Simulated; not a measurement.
# C3H8Ge: a spread of methods and bases

Aim: run C3H8Ge under a spread of inputs, and see what each costs and gives.

The runs use an electronic-structure code, Gaussian basis; the settings change from run to run.

## Step 1: The relaxed structure

The structure was relaxed beforehand with PBE0-D4 in a triple-zeta def2 set.

SMILES `C[CH](C)[GeH]`, 12 atoms, charge 0, spin multiplicity 1.

Atoms are counted from 1 here; the program's logs count them from 0.

Bond lengths: C1–C2 1.519 Å, C1–H5 1.094 Å, C1–H6 1.094 Å, C1–H7 1.097 Å, C2–C3 1.528 Å, C2–Ge4 2.004 Å, C2–H8 1.096 Å, C3–H9 1.096 Å, C3–H10 1.094 Å, C3–H11 1.096 Å, Ge4–H12 1.602 Å. Angles: C2–C1–H5 112.4°, C2–C1–H6 110.8°, C2–C1–H7 111.1°, H5–C1–H6 107.6°, H5–C1–H7 107.0°, H6–C1–H7 107.7°, C1–C2–C3 111.7°, C1–C2–Ge4 114.5°, C1–C2–H8 109.5°, C3–C2–Ge4 104.8°, C3–C2–H8 108.6°, Ge4–C2–H8 107.4°, C2–C3–H9 110.8°, C2–C3–H10 111.1°, C2–C3–H11 112.9°, H9–C3–H10 107.3°, H9–C3–H11 106.6°, H10–C3–H11 107.8° and more.

## Step 2: wB97X/def2-SVPD

This run has charge +1, multiplicity 2, a point charge of 1.00 e beside it, the search for lower states set to full.

The input, in.yaml:

```yaml
crystal:
  periodic: [false, false, false]
  atoms:
    - {symbol: C, position_ang: [-0.644840, 0.948397, -0.674256]}
    - {symbol: C, position_ang: [0.234437, -0.275578, -0.481699]}
    - {symbol: C, position_ang: [1.019294, -0.207259, 0.826977]}
    - {symbol: Ge, position_ang: [-0.765210, -2.010192, -0.390848]}
    - {symbol: H, position_ang: [-1.218499, 0.906903, -1.604922]}
    - {symbol: H, position_ang: [-1.357593, 1.048993, 0.149454]}
    - {symbol: H, position_ang: [-0.044048, 1.865781, -0.708202]}
    - {symbol: H, position_ang: [0.944652, -0.350537, -1.312591]}
    - {symbol: H, position_ang: [1.694788, 0.656325, 0.831986]}
    - {symbol: H, position_ang: [0.347083, -0.100224, 1.684037]}
    - {symbol: H, position_ang: [1.642698, -1.092866, 0.997514]}
    - {symbol: H, position_ang: [-1.775962, -1.445043, 0.716449]}
basis:
  gaussian: {orbitals: def2-SVPD, point_charges: [{charge: 1.00, position_ang: [6.251, -0.745, -0.729]}]}
total_charge: 1
magnetization: {spin_polarized: true, initial_magnetization: 1}
hamiltonian: {xc: {name: wB97X}}
scf: {lower_state_search: full}
output: {forces: true}
```

The run is started by

```
> dft run in.yaml --threads 4 --pin off --events-out ev --progress --plain --max-ram 10444MiB
```

Output (excerpt; [...] marks lines left out):

```text
Functional definition: wB97X
  name "wB97X"
  cite "Chai & Head-Gordon, J. Chem. Phys. 128, 084106 (2008) doi:10.1063/1.2834918"
  cite "Becke, J. Chem. Phys. 107, 8554 (1997) doi:10.1063/1.475007"
[...]
  # The coefficients of nought are those of the uniform gas.
[...]
      + exact_x_lr(omega)
[...]
      + integral(e_c_pw_opposite_spin*poly(b97_u_opposite, 1, cos1, cos2, cos3, cos4))
1444 factors; their error is unknown
533 factors; integrals over basis functions are off by at most 8.2e-6 eV
[...]
mean field -59739.22412292 eV, -2195.3759938169 hartree, gradient 7.8e-5 eV, S^2 0.758095; 5 other end points of the search recorded, 0 dependent functions left out
[...]
reference -59739.22408900 eV, -2195.3759925704 hartree; 29, 28 occupied and 133, 134 virtual orbitals, 1444 factors
Total energy: -59739.22408900 eV, -2195.3759925704 hartree
Atom 0 at    -0.644840     0.948397    -0.674256 Å, force    -1.015750    -0.859958    -0.142212 eV/Å
Atom 1 at     0.234437    -0.275578    -0.481699 Å, force     1.922498     1.242715    -0.841416 eV/Å
Atom 2 at     1.019294    -0.207259     0.826977 Å, force    -0.330189    -0.877515     0.294658 eV/Å
Atom 3 at    -0.765210    -2.010192    -0.390848 Å, force    -0.901753     1.127623     0.961180 eV/Å
Atom 4 at    -1.218499     0.906903    -1.604922 Å, force    -0.057482     0.090044    -0.193395 eV/Å
Atom 5 at    -1.357593     1.048993     0.149454 Å, force    -0.142756     0.150379     0.204697 eV/Å
Atom 6 at    -0.044048     1.865781    -0.708202 Å, force     0.334349    -0.058961     0.064145 eV/Å
Atom 7 at     0.944652    -0.350537    -1.312591 Å, force     0.026390    -0.104645    -0.194195 eV/Å
Atom 8 at     1.694788     0.656325     0.831986 Å, force    -0.098910     0.232803    -0.217915 eV/Å
Atom 9 at     0.347083    -0.100224     1.684037 Å, force    -0.052801     0.099789     0.245665 eV/Å
Atom 10 at     1.642698    -1.092866     0.997514 Å, force     0.150202    -0.143539     0.081387 eV/Å
Atom 11 at    -1.775962    -1.445043     0.716449 Å, force    -0.120865    -0.907424    -0.234401 eV/Å
Dipole moment:    -0.188822    -0.129551    -0.060142 e Å
```

Run time: 30 s. Hardware: 4 threads of Arm Neoverse V2, shared host; peak memory 0.92 GiB.

Largest force 2.439 eV/Å, ⟨S²⟩ 0.758.

## Step 3: revPBE0/aug-pcseg-2

This run has a grid of angular degree 47, D3(BJ) dispersion.

in.yaml, as its differences from that of step 2:

```diff
@@ -16,7 +16,3 @@
 basis:
-  gaussian: {orbitals: def2-SVPD, point_charges: [{charge: 1.00, position_ang: [6.251, -0.745, -0.729]}]}
-total_charge: 1
-magnetization: {spin_polarized: true, initial_magnetization: 1}
-hamiltonian: {xc: {name: wB97X}}
-scf: {lower_state_search: full}
-output: {forces: true}
+  gaussian: {orbitals: aug-pcseg-2, final_grid: {core_spheres: 20, valence_spheres: 16, degree: 47}}
+hamiltonian: {xc: {name: revPBE0}, dispersion: d3bj}
```

Launched as before.

Output (excerpt; [...] marks lines left out):

```text
Functional definition: revPBE0
  name "revPBE0"
  cite "Zhang & Yang, Phys. Rev. Lett. 80, 890 (1998) doi:10.1103/PhysRevLett.80.890"
  cite "Adamo & Barone, J. Chem. Phys. 110, 6158 (1999) doi:10.1063/1.478522"
  cite "Perdew, Burke & Ernzerhof, Phys. Rev. Lett. 77, 3865 (1996) doi:10.1103/PhysRevLett.77.3865"
[...]
1581 factors; their error is unknown
[...]
mean field -59755.56199503 eV, -2195.9763995429 hartree, gradient 7.2e-5 eV, S^2 0.000000; 0 other end points of the search recorded, 0 dependent functions left out
reference -59755.56205819 eV, -2195.9764018640 hartree; 29, 29 occupied and 352, 352 virtual orbitals, 1581 factors
Total energy: -59756.14666915 eV, -2195.9978859204 hartree
```

Run time: 11 s. Hardware: 4 threads of Arm Neoverse V2, shared host; peak memory 1.1 GiB.

## Step 4: PBE-QIDH/cc-pVDZ

Options: relativity set to scalar, high accuracy, the search for lower states set to off.

in.yaml, as its differences from that of step 3:

```diff
@@ -16,3 +16,6 @@
 basis:
-  gaussian: {orbitals: aug-pcseg-2, final_grid: {core_spheres: 20, valence_spheres: 16, degree: 47}}
-hamiltonian: {xc: {name: revPBE0}, dispersion: d3bj}
+  gaussian: {orbitals: cc-pVDZ}
+hamiltonian: {xc: {name: PBE-QIDH}, pseudopotentials: {relativity: scalar}}
+accuracy: high
+scf: {lower_state_search: off}
+output: {forces: true}
```

Same command.

Output (excerpt; [...] marks lines left out):

```text
Functional definition: PBE-QIDH
  name "PBE-QIDH"
  cite "Brémond, Sancho-García, Pérez-Jiménez & Adamo, J. Chem. Phys. 141, 031101 (2014) doi:10.1063/1.4890314"
  cite "Perdew, Burke & Ernzerhof, Phys. Rev. Lett. 77, 3865 (1996) doi:10.1103/PhysRevLett.77.3865"
[...]
2661 factors; integrals over basis functions are off by at most 4.8e-9 eV
[...]
mean field -60196.38562648 eV, -2212.1763691973 hartree, gradient 4.2e-8 eV, S^2 0.000000; 0 other end points of the search recorded, 0 dependent functions left out
12 core orbitals not correlated: weight in the atoms' cores, before any rotation towards them, 1.000 or more for the frozen orbitals, at most 0.000 for the correlated occupied ones
reference -60196.38562751 eV, -2212.1763692355 hartree; 17, 17 occupied and 80, 80 virtual orbitals, 2661 factors
second order -16.65694394 eV of doubles, -0.00000000 eV of singles
[...]
Atom 3 at    -0.765210    -2.010192    -0.390848 Å, force    -0.097593     0.145151     0.130723 eV/Å
Atom 4 at    -1.218499     0.906903    -1.604922 Å, force    -0.080619    -0.017988    -0.138693 eV/Å
Atom 5 at    -1.357593     1.048993     0.149454 Å, force    -0.106511     0.013703     0.128872 eV/Å
Atom 6 at    -0.044048     1.865781    -0.708202 Å, force     0.086035     0.115480    -0.002697 eV/Å
Atom 7 at     0.944652    -0.350537    -1.312591 Å, force     0.122336    -0.012439    -0.135297 eV/Å
Atom 8 at     1.694788     0.656325     0.831986 Å, force     0.088322     0.116388    -0.000939 eV/Å
Atom 9 at     0.347083    -0.100224     1.684037 Å, force    -0.107411     0.014138     0.128576 eV/Å
Atom 10 at     1.642698    -1.092866     0.997514 Å, force     0.079501    -0.132794     0.012510 eV/Å
Atom 11 at    -1.775962    -1.445043     0.716449 Å, force     0.124722    -0.083295    -0.147050 eV/Å
Dipole moment:     0.106958     0.176314    -0.020828 e Å
Checks for a lower state left out: starts, cluster_reference, orbital_swaps, neighbouring_geometries, increment
```

Run time: 16 s. Hardware: 4 threads of Arm Neoverse V2, shared host; peak memory 0.61 GiB.

Largest force 0.246 eV/Å, dipole 1.00 D.

## Step 5: BLYP/def2-mTZVP

This run has charge +1, multiplicity 2, atoms shaken by 0.03 Å, high accuracy.

The input, in.yaml:

```yaml
crystal:
  periodic: [false, false, false]
  atoms:
    - {symbol: C, position_ang: [-0.637602, 0.976710, -0.678170]}
    - {symbol: C, position_ang: [0.178649, -0.294649, -0.474732]}
    - {symbol: C, position_ang: [1.049805, -0.203117, 0.826525]}
    - {symbol: Ge, position_ang: [-0.764232, -2.021686, -0.395204]}
    - {symbol: H, position_ang: [-1.228970, 0.879974, -1.608876]}
    - {symbol: H, position_ang: [-1.317268, 1.099496, 0.160883]}
    - {symbol: H, position_ang: [-0.054071, 1.858503, -0.700611]}
    - {symbol: H, position_ang: [0.950763, -0.318404, -1.336101]}
    - {symbol: H, position_ang: [1.728137, 0.653665, 0.858179]}
    - {symbol: H, position_ang: [0.362205, -0.145963, 1.697638]}
    - {symbol: H, position_ang: [1.618027, -1.086966, 0.995008]}
    - {symbol: H, position_ang: [-1.759138, -1.479795, 0.689322]}
basis:
  gaussian: {orbitals: def2-mTZVP}
total_charge: 1
magnetization: {spin_polarized: true, initial_magnetization: 1}
hamiltonian: {xc: {name: BLYP}}
accuracy: high
output: {forces: true}
```

The command is unchanged.

Output (excerpt; [...] marks lines left out):

```text
Functional definition: BLYP
  name "BLYP"
  cite "Becke, Phys. Rev. A 38, 3098 (1988) doi:10.1103/PhysRevA.38.3098"
  cite "Lee, Yang & Parr, Phys. Rev. B 37, 785 (1988) doi:10.1103/PhysRevB.37.785"
[...]
2472 factors; integrals over basis functions are off by at most 4.7e-9 eV
[...]
mean field -59750.43086075 eV, -2195.7878338360 hartree, gradient 4.8e-8 eV, S^2 0.751787; 2 other end points of the search recorded, 0 dependent functions left out
[...]
reference -59750.43092001 eV, -2195.7878360137 hartree; 29, 28 occupied and 88, 89 virtual orbitals, 2472 factors
Total energy: -59750.43092001 eV, -2195.7878360137 hartree
Atom 0 at    -0.637602     0.976710    -0.678170 Å, force    -2.406015    -2.272964    -0.242633 eV/Å
Atom 1 at     0.178649    -0.294649    -0.474732 Å, force     4.567567     2.343737    -2.101286 eV/Å
Atom 2 at     1.049805    -0.203117     0.826525 Å, force    -1.997060    -0.815474     0.852885 eV/Å
Atom 3 at    -0.764232    -2.021686    -0.395204 Å, force    -0.516357     0.310851     0.435092 eV/Å
Atom 4 at    -1.228970     0.879974    -1.608876 Å, force     0.111935     0.523995     0.199726 eV/Å
Atom 5 at    -1.317268     1.099496     0.160883 Å, force    -0.493717     0.199083     0.222014 eV/Å
Atom 6 at    -0.054071     1.858503    -0.700611 Å, force     1.266683     0.976842    -0.243229 eV/Å
Atom 7 at     0.950763    -0.318404    -1.336101 Å, force    -1.084907    -0.329781     0.912956 eV/Å
Atom 8 at     1.728137     0.653665     0.858179 Å, force    -0.070720     0.273284    -0.444953 eV/Å
Atom 9 at     0.362205    -0.145963     1.697638 Å, force     0.356897     0.325304    -0.076256 eV/Å
Atom 10 at     1.618027    -1.086966     0.995008 Å, force     0.977026    -0.855923     0.092348 eV/Å
Atom 11 at    -1.759138    -1.479795     0.689322 Å, force    -0.711332    -0.678954     0.393335 eV/Å
Dipole moment:     0.040461    -0.083231    -0.061601 e Å
```

It took 7 s on 4 threads of Arm Neoverse V2, shared host; peak memory 0.44 GiB.

Largest force 5.547 eV/Å, ⟨S²⟩ 0.752.

(Continued in part 2 of 2.)
